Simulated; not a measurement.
# Te2Mo: P on a Te site

Aim: put P on a Te site into a supercell of Te2Mo, relax it, and see where its spin, its levels and any extra charge sit.

Program: an electronic-structure code. Level of theory: DFT PBE, scalar-relativistic, plane waves, PAW. These are calculated values, not measurements.

### 1 Starting point

Symmetry: P2_1/m, No. 11, monoclinic system. The conventional cell has a = 6.330 Å, b = 3.469 Å, c = 13.860 Å, α = 90.00°, β = 93.92°, γ = 90.00°. Te (site symmetry m) has 3 Mo at 2.70 to 2.71 Å as nearest neighbours. Around Te (site symmetry m) lie 3 Mo at 2.79 to 2.82 Å. Te (site symmetry m) is surrounded by 3 Mo at 2.70 Å. Te (site symmetry m) has 3 Mo at 2.79 to 2.81 Å as nearest neighbours. Mo (site symmetry m) is surrounded by 6 Te at 2.70 to 2.81 Å and 2 Mo at 2.90 Å. Mo (site symmetry m) is surrounded by 6 Te at 2.70 to 2.82 Å and 2 Mo at 2.89 Å.

As a file:

```cif
data_structure
_symmetry_space_group_name_H-M 'P2_1/m'
_symmetry_Int_Tables_number 11
_cell_length_a 6.3300
_cell_length_b 3.4690
_cell_length_c 13.8600
_cell_angle_alpha 90.000
_cell_angle_beta 93.917
_cell_angle_gamma 90.000
_cell_volume 303.64
loop_
_atom_site_label
_atom_site_type_symbol
_atom_site_symmetry_multiplicity
_atom_site_Wyckoff_symbol
_atom_site_fract_x
_atom_site_fract_y
_atom_site_fract_z
_atom_site_occupancy
Te1 Te 2 e 0.55680 0.25000 0.35160 1
Te2 Te 2 e 0.58880 0.75000 0.10450 1
Te3 Te 2 e 0.09700 0.25000 0.14860 1
Te4 Te 2 e 0.05630 0.75000 0.39550 1
Mo1 Mo 2 e 0.31810 0.25000 0.50660 1
Mo2 Mo 2 e 0.18330 0.75000 0.00740 1
```

The runs take a perfect supercell of 36 atoms; the defect goes to fractional position (0.545, 0.898, 0.352).

### 2 The perfect supercell

The input, input.yaml:

```yaml
crystal:
  lattice:
    - [-6.33, 3.469, 0.0]
    - [-6.33, -6.938, 0.0]
    - [-0.946795, 0.0, 13.827624]
  atoms:
    - { symbol: Te, position: [0.545466, 0.897733, 0.3516] }
    - { symbol: Te, position: [0.8788, 0.5644, 0.3516] }
    - { symbol: Te, position: [0.212134, 0.231067, 0.3516] }
    - { symbol: Te, position: [0.787866, 0.768933, 0.6484] }
    - { symbol: Te, position: [0.1212, 0.4356, 0.6484] }
    - { symbol: Te, position: [0.454534, 0.102267, 0.6484] }
    - { symbol: Te, position: [0.6908, 0.7204, 0.1045] }
    - { symbol: Te, position: [0.024134, 0.387067, 0.1045] }
    - { symbol: Te, position: [0.357466, 0.053733, 0.1045] }
    - { symbol: Te, position: [0.642534, 0.946267, 0.8955] }
    - { symbol: Te, position: [0.975866, 0.612933, 0.8955] }
    - { symbol: Te, position: [0.3092, 0.2796, 0.8955] }
    - { symbol: Te, position: [0.185334, 0.717667, 0.1486] }
    - { symbol: Te, position: [0.518666, 0.384333, 0.1486] }
    - { symbol: Te, position: [0.852, 0.051, 0.1486] }
    - { symbol: Te, position: [0.148, 0.949, 0.8514] }
    - { symbol: Te, position: [0.481334, 0.615667, 0.8514] }
    - { symbol: Te, position: [0.814666, 0.282333, 0.8514] }
    - { symbol: Te, position: [0.0458, 0.8979, 0.3955] }
    - { symbol: Te, position: [0.379134, 0.564567, 0.3955] }
    - { symbol: Te, position: [0.712466, 0.231233, 0.3955] }
    - { symbol: Te, position: [0.287534, 0.768767, 0.6045] }
    - { symbol: Te, position: [0.620866, 0.435433, 0.6045] }
    - { symbol: Te, position: [0.9542, 0.1021, 0.6045] }
    - { symbol: Mo, position: [0.7046, 0.9773, 0.5066] }
    - { symbol: Mo, position: [0.037934, 0.643967, 0.5066] }
    - { symbol: Mo, position: [0.371266, 0.310633, 0.5066] }
    - { symbol: Mo, position: [0.628734, 0.689367, 0.4934] }
    - { symbol: Mo, position: [0.962066, 0.356033, 0.4934] }
    - { symbol: Mo, position: [0.2954, 0.0227, 0.4934] }
    - { symbol: Mo, position: [0.961134, 0.855567, 0.0074] }
    - { symbol: Mo, position: [0.294466, 0.522233, 0.0074] }
    - { symbol: Mo, position: [0.6278, 0.1889, 0.0074] }
    - { symbol: Mo, position: [0.3722, 0.8111, 0.9926] }
    - { symbol: Mo, position: [0.705534, 0.477767, 0.9926] }
    - { symbol: Mo, position: [0.038866, 0.144433, 0.9926] }
basis:
  ecutwfc: 420
  fft_grid_basis: typed
kpoints:
  mp_grid: { grid: [2, 1, 1] }
hamiltonian:
  xc: pbe
  pseudopotentials: { kind: paw }
scf:
  occupations: { method: gaussian, width: 0.05 }
output:
  forces: true
  stress: false
  eigenvalues: true
  bader: false
  write_density: true
  volumetric_format: npy
```

Started as:

```sh
> dft run input.yaml --threads 8 --pin off --max-ram 16384MiB --backend cpu --events-out ev --progress --plain --runs-dir out
```

Standard output (excerpt; [...] marks lines left out):

```text
Warning: the atoms were moved onto the symmetric positions of the space group found under crystal.symmetry.tolerance 1.0e-5 (fractional; no operation is sought that the atoms, as they stand in a round, miss by more than twice it, and no atom is moved by as much as it), and the run uses [...]
Warning: RAYON_NUM_THREADS=8 ignored (pool sized by the plan → 8); use --threads N
[...]
Pseudopotentials: kind: paw
Pseudopotential: Te, paw, valence charge 16, recommended cutoff 420 eV (normal), Te.paw
Pseudopotential: Mo, paw, valence charge 14, recommended cutoff 420 eV (normal), Mo.paw
Functional definition: PBE
[...]
Crystal: 36 atoms, lattice volume = 910.913 Å³
Basis set: ecut = 420 eV, 17775 PW (Γ), exchange–correlation on 100×128×192 points (8 copies of the dense FFT grid, shifted against one another)
[...]
SCF iter  11: F=-227000.183338 eV  HF=-227000.183338 eV  |F-HF|=3.58e-8  |Δ(HF+E_count)|=   1.24e-8  Δρ=1.24e-6  dr2=4.09e-8  ethr=1.81e-11  ⟨swp⟩=11.0  Hψ=2990  notcnv=0
[...]
SCF converged after 11 iterations
Free energy (F): -227000.183338 eV
[...]
E sigma→0 (E₀):  -227000.157461 eV
Entropy (-TS):   -0.051754 eV (-1.438 meV/atom)
Fermi energy:    12.612760 eV
[...]
--- Forces (eV/Å), atoms counted from 1 ---
  atom   1  Te    -0.14610230    -0.03764224    -0.19419137
  atom   2  Te    -0.14610230    -0.03764224    -0.19419137
  atom   3  Te    -0.14610230    -0.03764224    -0.19419137
  atom   4  Te     0.14610230     0.03764224     0.19419137
  atom   5  Te     0.14610230     0.03764224     0.19419137
  atom   6  Te     0.14610230     0.03764224     0.19419137
  atom   7  Te    -0.02016090    -0.04336712     0.28194565
  atom   8  Te    -0.02016090    -0.04336712     0.28194565
[...]
--- Band table (eV) ---
[...]
```

Run time: 5 s. Hardware: 8 threads of Intel Xeon Platinum 8488C (Sapphire Rapids), shared host; peak memory 2.9 GiB.

(Continued in part 2 of 3.)
